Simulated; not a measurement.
# C2H8GeSi: a spread of methods and bases

Aim: run C2H8GeSi under a spread of inputs, and see what each costs and gives.

Program: an electronic-structure code, Gaussian basis. Level of theory: the settings change from run to run. These are calculated values, not measurements.

## 1. The molecule

The geometry comes from an earlier relaxation with PBE0-D4 in a triple-zeta def2 set; it is a stationary point, not always the lowest conformer.

SMILES `[CH2]1[SiH2][CH2][GeH2]1`, 12 atoms, charge 0, spin multiplicity 1.

Atoms are counted from 1 here; the program's logs count them from 0.

Bond lengths: C1–Si2 1.892 Å, C1–Ge4 1.986 Å, C1–H5 1.090 Å, C1–H6 1.090 Å, Si2–C3 1.892 Å, Si2–H7 1.490 Å, Si2–H8 1.490 Å, C3–Ge4 1.986 Å, C3–H9 1.090 Å, C3–H10 1.090 Å, Ge4–H11 1.540 Å, Ge4–H12 1.540 Å. Angles: Si2–C1–Ge4 88.3°, Si2–C1–H5 115.6°, Si2–C1–H6 115.6°, Ge4–C1–H5 113.9°, Ge4–C1–H6 113.9°, H5–C1–H6 108.6°, C1–Si2–C3 94.6°, C1–Si2–H7 113.4°, C1–Si2–H8 113.4°, C3–Si2–H7 113.4°, C3–Si2–H8 113.4°, H7–Si2–H8 108.3°, Si2–C3–Ge4 88.3°, Si2–C3–H9 115.6°, Si2–C3–H10 115.6°, Ge4–C3–H9 113.9°, Ge4–C3–H10 113.9°, H9–C3–H10 108.6° and more.

Geometry (Å):

```xyz
12
charge 0, multiplicity 1
C    -0.5451    0.3027   -1.2363
Si    1.1626    0.4577   -0.4374
C     0.6243   -0.2862    1.2165
Ge   -1.2027   -0.4876    0.4633
H    -0.6056   -0.3725   -2.0902
H    -1.0274    1.2435   -1.5021
H     1.6377    1.8656   -0.3261
H     2.2150   -0.3380   -1.1300
H     0.6776    0.3848    2.0741
H     1.0984   -1.2308    1.4840
H    -1.6798   -1.9466    0.3406
H    -2.2780    0.3522    1.1774
```

## 2. wB97X-V/aug-cc-pVTZ

Options: density fitting with cc-pVTZ-jkfit.

in.yaml

```yaml
crystal:
  periodic: [false, false, false]
  atoms:
    - {symbol: C, position_ang: [-0.545076, 0.302655, -1.236332]}
    - {symbol: Si, position_ang: [1.162572, 0.457672, -0.437378]}
    - {symbol: C, position_ang: [0.624274, -0.286172, 1.216510]}
    - {symbol: Ge, position_ang: [-1.202676, -0.487553, 0.463306]}
    - {symbol: H, position_ang: [-0.605617, -0.372505, -2.090194]}
    - {symbol: H, position_ang: [-1.027434, 1.243540, -1.502098]}
    - {symbol: H, position_ang: [1.637721, 1.865574, -0.326070]}
    - {symbol: H, position_ang: [2.215001, -0.337967, -1.129967]}
    - {symbol: H, position_ang: [0.677611, 0.384810, 2.074122]}
    - {symbol: H, position_ang: [1.098363, -1.230775, 1.484010]}
    - {symbol: H, position_ang: [-1.679765, -1.946551, 0.340583]}
    - {symbol: H, position_ang: [-2.277972, 0.352171, 1.177410]}
basis:
  gaussian: {orbitals: aug-cc-pVTZ, fitting: {mean_field: cc-pVTZ-jkfit}}
hamiltonian: {xc: {name: wB97X-V}}
output: {forces: true}
```

On the command line:

```
> dft run in.yaml --threads 4 --pin off --events-out ev --progress --plain --max-ram 10444MiB
```

Log, cut to the lines that bear on the results:

```text
Functional definition: wB97X-V
  name "wB97X-V"
  cite "Mardirossian & Head-Gordon, Phys. Chem. Chem. Phys. 16, 9904 (2014) doi:10.1039/C3CP54374A"
  cite "Becke, J. Chem. Phys. 107, 8554 (1997) doi:10.1063/1.475007"
  cite "Vydrov & Van Voorhis, J. Chem. Phys. 133, 244103 (2010) doi:10.1063/1.3521275"
[...]
      + integral(e_c_pw_opposite_spin*poly(b97_u_opposite, cos0, cos1)) + vv10(b, c)
726 factors; integrals over basis functions are off by at most 7.4e-1 eV
726 factors; integrals over basis functions are off by at most 4.7e-3 eV
[...]
mean field -66595.38888133 eV, -2447.3354014131 hartree, gradient 5.1e-5 eV, S^2 0.000000; 0 other end points of the search recorded, 0 dependent functions left out
[...]
reference -66595.38887779 eV, -2447.3354012828 hartree; 33, 33 occupied and 352, 352 virtual orbitals, 726 factors
Total energy: -66595.38887779 eV, -2447.3354012828 hartree
Atom 0 at    -0.545076     0.302655    -1.236332 Å, force    -0.145902    -0.042291     0.009532 eV/Å
Atom 1 at     1.162572     0.457672    -0.437378 Å, force     0.200514     0.081763    -0.076038 eV/Å
Atom 2 at     0.624274    -0.286172     1.216510 Å, force    -0.108839    -0.061032     0.087210 eV/Å
Atom 3 at    -1.202676    -0.487553     0.463306 Å, force    -0.068375    -0.026977     0.025992 eV/Å
Atom 4 at    -0.605617    -0.372505    -2.090194 Å, force     0.003244    -0.003373    -0.010421 eV/Å
Atom 5 at    -1.027434     1.243540    -1.502098 Å, force     0.000005     0.010127    -0.005983 eV/Å
Atom 6 at     1.637721     1.865574    -0.326070 Å, force     0.007477     0.015433     0.000384 eV/Å
Atom 7 at     2.215001    -0.337967    -1.129967 Å, force     0.012845    -0.007635    -0.008158 eV/Å
Atom 8 at     0.677611     0.384810     2.074122 Å, force     0.005967     0.007042     0.006917 eV/Å
Atom 9 at     1.098363    -1.230775     1.484010 Å, force     0.009505    -0.006355     0.002346 eV/Å
Atom 10 at    -1.679765    -1.946551     0.340583 Å, force     0.025165     0.080715     0.007354 eV/Å
Atom 11 at    -2.277972     0.352171     1.177410 Å, force     0.058393    -0.047417    -0.039135 eV/Å
Dipole moment:    -0.059725    -0.024197     0.022677 e Å
```

Run time: 19 s. Hardware: 4 threads of Intel Xeon Platinum 8259CL at 2.50GHz, shared host; peak memory 1.7 GiB.

Largest force 0.230 eV/Å, dipole 0.33 D.

## 3. CAM-B3LYP/cc-pVTZ-DK

This run has atoms shaken by 0.03 Å, D3(BJ) dispersion.

in.yaml

```yaml
crystal:
  periodic: [false, false, false]
  atoms:
    - {symbol: C, position_ang: [-0.552874, 0.299563, -1.248313]}
    - {symbol: Si, position_ang: [1.144372, 0.501696, -0.438708]}
    - {symbol: C, position_ang: [0.622187, -0.274455, 1.219705]}
    - {symbol: Ge, position_ang: [-1.197343, -0.457711, 0.510402]}
    - {symbol: H, position_ang: [-0.610553, -0.342961, -2.044695]}
    - {symbol: H, position_ang: [-1.007276, 1.264679, -1.520814]}
    - {symbol: H, position_ang: [1.586842, 1.875802, -0.322926]}
    - {symbol: H, position_ang: [2.211757, -0.338708, -1.119073]}
    - {symbol: H, position_ang: [0.672154, 0.388765, 2.072543]}
    - {symbol: H, position_ang: [1.156307, -1.223079, 1.517032]}
    - {symbol: H, position_ang: [-1.691070, -1.962862, 0.337010]}
    - {symbol: H, position_ang: [-2.291086, 0.402545, 1.146505]}
basis:
  gaussian: {orbitals: cc-pVTZ-DK}
hamiltonian: {xc: {name: CAM-B3LYP}, dispersion: d3bj}
output: {forces: true}
```

Launched as before.

Log, cut to the lines that bear on the results:

```text
Functional definition: CAM-B3LYP
  name "CAM-B3LYP"
  cite "Yanai, Tew & Handy, Chem. Phys. Lett. 393, 51 (2004) doi:10.1016/j.cplett.2004.06.011"
  cite "Iikura, Tsuneda, Yanai & Hirao, J. Chem. Phys. 115, 3540 (2001) doi:10.1063/1.1383587"
  cite "Becke, Phys. Rev. A 38, 3098 (1988) doi:10.1103/PhysRevA.38.3098"
  cite "Lee, Yang & Parr, Phys. Rev. B 37, 785 (1988) doi:10.1103/PhysRevB.37.785"
  cite "Vosko, Wilk & Nusair, Can. J. Phys. 58, 1200 (1980) doi:10.1139/p80-159"
[...]
  # Exact exchange under (alpha + beta erf(omega r))/r, Becke's under what is left of 1/r.
[...]
1506 factors; their error is unknown
391 factors; integrals over basis functions are off by at most 1.1e-5 eV
[...]
mean field -67214.41307869 eV, -2470.0841210764 hartree, gradient 3.6e-5 eV, S^2 0.000000; 0 other end points of the search recorded, 0 dependent functions left out
[...]
Atom 2 at     0.622187    -0.274455     1.219705 Å, force     0.730898    -0.746832     0.341402 eV/Å
Atom 3 at    -1.197343    -0.457711     0.510402 Å, force    -0.487897    -0.939115    -0.884753 eV/Å
Atom 4 at    -0.610553    -0.342961    -2.044695 Å, force    -0.146426    -1.564944    -1.858082 eV/Å
Atom 5 at    -1.007276     1.264679    -1.520814 Å, force     0.039913    -0.443390     0.119997 eV/Å
Atom 6 at     1.586842     1.875802    -0.322926 Å, force     0.225557     0.624177     0.041007 eV/Å
Atom 7 at     2.211757    -0.338708    -1.119073 Å, force    -0.313117     0.421835     0.233541 eV/Å
Atom 8 at     0.672154     0.388765     2.072543 Å, force     0.025586     0.165138     0.155959 eV/Å
Atom 9 at     1.156307    -1.223079     1.517032 Å, force    -0.718083     0.971074    -0.465792 eV/Å
Atom 10 at    -1.691070    -1.962862     0.337010 Å, force     0.249367     0.930013     0.205393 eV/Å
Atom 11 at    -2.291086     0.402545     1.146505 Å, force     0.117329    -0.096792     0.097971 eV/Å
Dipole moment:    -0.031124     0.039728     0.066225 e Å
```

Wall time 7.5 s (4 threads of Intel Xeon Platinum 8259CL at 2.50GHz, shared host); peak memory 0.98 GiB.

Largest force 3.073 eV/Å, dipole 0.40 D.

## 4. B2PLYP/def2-TZVP

Options: multiplicity 3, coordinates scaled by 1.25.

in.yaml

```yaml
crystal:
  periodic: [false, false, false]
  atoms:
    - {symbol: C, position_ang: [-0.681345, 0.378319, -1.545414]}
    - {symbol: Si, position_ang: [1.453215, 0.572090, -0.546723]}
    - {symbol: C, position_ang: [0.780342, -0.357715, 1.520638]}
    - {symbol: Ge, position_ang: [-1.503345, -0.609442, 0.579133]}
    - {symbol: H, position_ang: [-0.757021, -0.465631, -2.612743]}
    - {symbol: H, position_ang: [-1.284292, 1.554425, -1.877622]}
    - {symbol: H, position_ang: [2.047151, 2.331968, -0.407588]}
    - {symbol: H, position_ang: [2.768751, -0.422459, -1.412459]}
    - {symbol: H, position_ang: [0.847014, 0.481013, 2.592652]}
    - {symbol: H, position_ang: [1.372954, -1.538469, 1.855013]}
    - {symbol: H, position_ang: [-2.099707, -2.433189, 0.425728]}
    - {symbol: H, position_ang: [-2.847465, 0.440214, 1.471762]}
basis:
  gaussian: {orbitals: def2-TZVP}
magnetization: {spin_polarized: true, initial_magnetization: 2}
hamiltonian: {xc: {name: B2PLYP}}
output: {forces: true}
```

The command is unchanged.

Log, cut to the lines that bear on the results:

```text
Functional definition: B2PLYP
  name "B2PLYP"
  cite "Grimme, J. Chem. Phys. 124, 034108 (2006) doi:10.1063/1.2148954"
  cite "Becke, Phys. Rev. A 38, 3098 (1988) doi:10.1103/PhysRevA.38.3098"
  cite "Lee, Yang & Parr, Phys. Rev. B 37, 785 (1988) doi:10.1103/PhysRevB.37.785"
[...]
1363 factors; integrals over basis functions are off by at most 8.7e-4 eV
[...]
mean field -66565.49310283 eV, -2446.2367518171 hartree, gradient 5.0e-6 eV, S^2 2.054315; 6 other end points of the search recorded, 0 dependent functions left out
16 core orbitals not correlated: weight in the atoms' cores, before any rotation towards them, 1.000 or more for the frozen orbitals, at most 0.000 for the correlated occupied ones
reference -66565.49332502 eV, -2446.2367599824 hartree; 18, 16 occupied and 161, 163 virtual orbitals, 1363 factors
second order -24.51311652 eV of doubles, -0.00000000 eV of singles
[...]
Atom 2 at     0.780342    -0.357715     1.520638 Å, force     0.892166    -0.191999     1.156578 eV/Å
Atom 3 at    -1.503345    -0.609442     0.579133 Å, force    -0.483289    -0.981648     2.351860 eV/Å
Atom 4 at    -0.757021    -0.465631    -2.612743 Å, force     0.200493     2.656712     3.390279 eV/Å
Atom 5 at    -1.284292     1.554425    -1.877622 Å, force     1.869470    -3.737013     1.063311 eV/Å
Atom 6 at     2.047151     2.331968    -0.407588 Å, force    -1.113779    -2.853409    -0.402355 eV/Å
Atom 7 at     2.768751    -0.422459    -1.412459 Å, force    -2.294645     1.653723     1.241601 eV/Å
Atom 8 at     0.847014     0.481013     2.592652 Å, force    -0.100299    -2.591325    -3.567773 eV/Å
Atom 9 at     1.372954    -1.538469     1.855013 Å, force    -1.777962     3.849210    -1.214889 eV/Å
Atom 10 at    -2.099707    -2.433189     0.425728 Å, force     0.529314     1.509687     0.236863 eV/Å
Atom 11 at    -2.847465     0.440214     1.471762 Å, force     1.162511    -0.920425    -0.648269 eV/Å
Dipole moment:     0.321474     0.213557    -0.356930 e Å
```

Wall time 32 s (4 threads of Intel Xeon Platinum 8259CL at 2.50GHz, shared host); peak memory 1 GiB.

Largest force 5.195 eV/Å, dipole 2.53 D, ⟨S²⟩ 2.054.

## 5. B3LYP/def2-TZVP

Set apart from the defaults: coordinates scaled by 1.05, D3(BJ) dispersion.

in.yaml

```yaml
crystal:
  periodic: [false, false, false]
  atoms:
    - {symbol: C, position_ang: [-0.572329, 0.317788, -1.298148]}
    - {symbol: Si, position_ang: [1.220701, 0.480556, -0.459247]}
    - {symbol: C, position_ang: [0.655487, -0.300481, 1.277336]}
    - {symbol: Ge, position_ang: [-1.262809, -0.511931, 0.486471]}
    - {symbol: H, position_ang: [-0.635898, -0.391130, -2.194704]}
    - {symbol: H, position_ang: [-1.078805, 1.305717, -1.577203]}
    - {symbol: H, position_ang: [1.719607, 1.958853, -0.342374]}
    - {symbol: H, position_ang: [2.325751, -0.354865, -1.186465]}
    - {symbol: H, position_ang: [0.711492, 0.404051, 2.177828]}
    - {symbol: H, position_ang: [1.153281, -1.292314, 1.558211]}
    - {symbol: H, position_ang: [-1.763754, -2.043879, 0.357612]}
    - {symbol: H, position_ang: [-2.391870, 0.369780, 1.236280]}
basis:
  gaussian: {orbitals: def2-TZVP}
hamiltonian: {xc: {name: B3LYP}, dispersion: d3bj}
output: {forces: true}
```

The command is unchanged.

Log, cut to the lines that bear on the results:

```text
Functional definition: B3LYP
  name "B3LYP"
  cite "Stephens, Devlin, Chabalowski & Frisch, J. Phys. Chem. 98, 11623 (1994) doi:10.1021/j100096a001"
  cite "Becke, Phys. Rev. A 38, 3098 (1988) doi:10.1103/PhysRevA.38.3098"
  cite "Lee, Yang & Parr, Phys. Rev. B 37, 785 (1988) doi:10.1103/PhysRevB.37.785"
  cite "Vosko, Wilk & Nusair, Can. J. Phys. 58, 1200 (1980) doi:10.1139/p80-159"
[...]
1362 factors; their error is unknown
[...]
mean field -66602.63026051 eV, -2447.6015171895 hartree, gradient 2.1e-5 eV, S^2 0.000000; 0 other end points of the search recorded, 0 dependent functions left out
[...]
reference -66602.63056393 eV, -2447.6015283398 hartree; 33, 33 occupied and 162, 162 virtual orbitals, 1362 factors
Total energy: -66603.13120921 eV, -2447.6199267148 hartree
Atom 0 at    -0.572329     0.317788    -1.298148 Å, force     0.050164     0.065309    -0.145432 eV/Å
[...]
Atom 2 at     0.655487    -0.300481     1.277336 Å, force     0.152204     0.013252     0.067874 eV/Å
Atom 3 at    -1.262809    -0.511931     0.486471 Å, force     0.224886     0.090242    -0.085672 eV/Å
Atom 4 at    -0.635898    -0.391130    -2.194704 Å, force     0.105185     0.974082     1.294474 eV/Å
Atom 5 at    -1.078805     1.305717    -1.577203 Å, force     0.721838    -1.387498     0.434737 eV/Å
Atom 6 at     1.719607     1.958853    -0.342374 Å, force    -0.400403    -1.140167    -0.082486 eV/Å
Atom 7 at     2.325751    -0.354865    -1.186465 Å, force    -0.865370     0.632449     0.564092 eV/Å
Atom 8 at     0.711492     0.404051     2.177828 Å, force    -0.103899    -0.971540    -1.296531 eV/Å
Atom 9 at     1.153281    -1.292314     1.558211 Å, force    -0.718629     1.389401    -0.433745 eV/Å
Atom 10 at    -1.763754    -2.043879     0.357612 Å, force     0.322770     0.992668     0.084353 eV/Å
Atom 11 at    -2.391870     0.369780     1.236280 Å, force     0.730090    -0.572761    -0.485412 eV/Å
Dipole moment:    -0.043197    -0.017584     0.016385 e Å
```

Wall time 3.8 s (4 threads of Intel Xeon Platinum 8259CL at 2.50GHz, shared host); peak memory 0.58 GiB.

Largest force 1.623 eV/Å, dipole 0.24 D.

## 6. RPBE/cc-pVDZ

Options: charge +1, multiplicity 2, atoms shaken by 0.03 Å, D3(BJ) dispersion.

in.yaml

```yaml
crystal:
  periodic: [false, false, false]
  atoms:
    - {symbol: C, position_ang: [-0.566453, 0.303927, -1.286419]}
    - {symbol: Si, position_ang: [1.194080, 0.428664, -0.502554]}
    - {symbol: C, position_ang: [0.636206, -0.270949, 1.252140]}
    - {symbol: Ge, position_ang: [-1.149054, -0.496778, 0.499984]}
    - {symbol: H, position_ang: [-0.624514, -0.408015, -2.076342]}
    - {symbol: H, position_ang: [-1.015040, 1.261769, -1.509927]}
    - {symbol: H, position_ang: [1.668375, 1.896437, -0.294730]}
    - {symbol: H, position_ang: [2.139021, -0.359562, -1.097490]}
    - {symbol: H, position_ang: [0.667735, 0.421214, 2.099240]}
    - {symbol: H, position_ang: [1.064578, -1.250066, 1.502898]}
    - {symbol: H, position_ang: [-1.656411, -1.978179, 0.386512]}
    - {symbol: H, position_ang: [-2.236729, 0.337234, 1.126004]}
basis:
  gaussian: {orbitals: cc-pVDZ}
total_charge: 1
magnetization: {spin_polarized: true, initial_magnetization: 1}
hamiltonian: {xc: {name: RPBE}, dispersion: d3bj}
output: {forces: true}
```

Launched as before.

Log, cut to the lines that bear on the results:

```text
Functional definition: RPBE
  name "RPBE"
  cite "Hammer, Hansen & Nørskov, Phys. Rev. B 59, 7413 (1999) doi:10.1103/PhysRevB.59.7413"
  cite "Perdew, Burke & Ernzerhof, Phys. Rev. Lett. 77, 3865 (1996) doi:10.1103/PhysRevLett.77.3865"
[...]
1437 factors; their error is unknown
[...]
mean field -66586.48691208 eV, -2447.0082600770 hartree, gradient 2.0e-5 eV, S^2 0.753176; 4 other end points of the search recorded, 0 dependent functions left out
[...]
reference -66586.48695221 eV, -2447.0082615520 hartree; 33, 32 occupied and 80, 81 virtual orbitals, 1437 factors
Total energy: -66588.30610142 eV, -2447.0751140521 hartree
Atom 0 at    -0.566453     0.303927    -1.286419 Å, force     0.635942     0.380871     0.518781 eV/Å
Atom 1 at     1.194080     0.428664    -0.502554 Å, force    -2.316565     2.265621     1.909003 eV/Å
Atom 2 at     0.636206    -0.270949     1.252140 Å, force     0.344646    -0.349811     0.505635 eV/Å
Atom 3 at    -1.149054    -0.496778     0.499984 Å, force    -0.081103    -0.576418    -0.390570 eV/Å
Atom 4 at    -0.624514    -0.408015    -2.076342 Å, force    -0.249109    -0.797055    -1.232627 eV/Å
Atom 5 at    -1.015040     1.261769    -1.509927 Å, force    -0.551711     0.577326    -0.248506 eV/Å
Atom 6 at     1.668375     1.896437    -0.294730 Å, force    -0.518289    -0.537264    -0.012790 eV/Å
Atom 7 at     2.139021    -0.359562    -1.097490 Å, force     1.902001    -2.111619    -1.336152 eV/Å
Atom 8 at     0.667735     0.421214     2.099240 Å, force     0.216702     0.226459     0.201551 eV/Å
Atom 9 at     1.064578    -1.250066     1.502898 Å, force     0.421835    -0.079237     0.126390 eV/Å
Atom 10 at    -1.656411    -1.978179     0.386512 Å, force     0.520151     0.096254    -0.313102 eV/Å
Atom 11 at    -2.236729     0.337234     1.126004 Å, force    -0.324498     0.904871     0.272388 eV/Å
Dipole moment:     0.278930     0.113473    -0.136824 e Å
```

It took 3.8 s on 4 threads of Intel Xeon Platinum 8259CL at 2.50GHz, shared host; peak memory 0.27 GiB.

Largest force 3.761 eV/Å, ⟨S²⟩ 0.753.

## 7. CAM-B3LYP/def2-TZVPD

This run has coordinates scaled by 1.12, density fitting with def2-universal-jkfit, a point charge of -1.00 e beside it, the search for lower states set to light.

in.yaml

```yaml
crystal:
  periodic: [false, false, false]
  atoms:
    - {symbol: C, position_ang: [-0.610485, 0.338974, -1.384691]}
    - {symbol: Si, position_ang: [1.302081, 0.512593, -0.489863]}
    - {symbol: C, position_ang: [0.699187, -0.320513, 1.362491]}
    - {symbol: Ge, position_ang: [-1.346997, -0.546060, 0.518903]}
    - {symbol: H, position_ang: [-0.678291, -0.417205, -2.341018]}
    - {symbol: H, position_ang: [-1.150726, 1.392765, -1.682350]}
    - {symbol: H, position_ang: [1.834247, 2.089443, -0.365199]}
    - {symbol: H, position_ang: [2.480801, -0.378523, -1.265563]}
    - {symbol: H, position_ang: [0.758924, 0.430987, 2.323017]}
    - {symbol: H, position_ang: [1.230166, -1.378468, 1.662091]}
    - {symbol: H, position_ang: [-1.881337, -2.180137, 0.381453]}
    - {symbol: H, position_ang: [-2.551328, 0.394432, 1.318699]}
basis:
  gaussian: {orbitals: def2-TZVPD, fitting: {mean_field: def2-universal-jkfit}, point_charges: [{charge: -1.00, position_ang: [5.458, -0.701, 0.182]}]}
hamiltonian: {xc: {name: CAM-B3LYP}}
scf: {lower_state_search: light}
```

The command is unchanged.

Log, cut to the lines that bear on the results:

```text
Functional definition: CAM-B3LYP
  name "CAM-B3LYP"
  cite "Yanai, Tew & Handy, Chem. Phys. Lett. 393, 51 (2004) doi:10.1016/j.cplett.2004.06.011"
  cite "Iikura, Tsuneda, Yanai & Hirao, J. Chem. Phys. 115, 3540 (2001) doi:10.1063/1.1383587"
  cite "Becke, Phys. Rev. A 38, 3098 (1988) doi:10.1103/PhysRevA.38.3098"
  cite "Lee, Yang & Parr, Phys. Rev. B 37, 785 (1988) doi:10.1103/PhysRevB.37.785"
  cite "Vosko, Wilk & Nusair, Can. J. Phys. 58, 1200 (1980) doi:10.1139/p80-159"
[...]
  # Exact exchange under (alpha + beta erf(omega r))/r, Becke's under what is left of 1/r.
[...]
688 factors; integrals over basis functions are off by at most 8.2e-1 eV
688 factors; integrals over basis functions are off by at most 1.2e-4 eV
[...]
mean field -66600.09237120 eV, -2447.5082514776 hartree, gradient 5.3e-5 eV, S^2 0.000000; 0 other end points of the search recorded, 0 dependent functions left out
reference -66600.09253777 eV, -2447.5082575991 hartree; 33, 33 occupied and 210, 210 virtual orbitals, 688 factors
Total energy: -66600.09253777 eV, -2447.5082575991 hartree
```

It took 4.3 s on 4 threads of Intel Xeon Platinum 8259CL at 2.50GHz, shared host; peak memory 0.77 GiB.

[end of part 1 of 2]
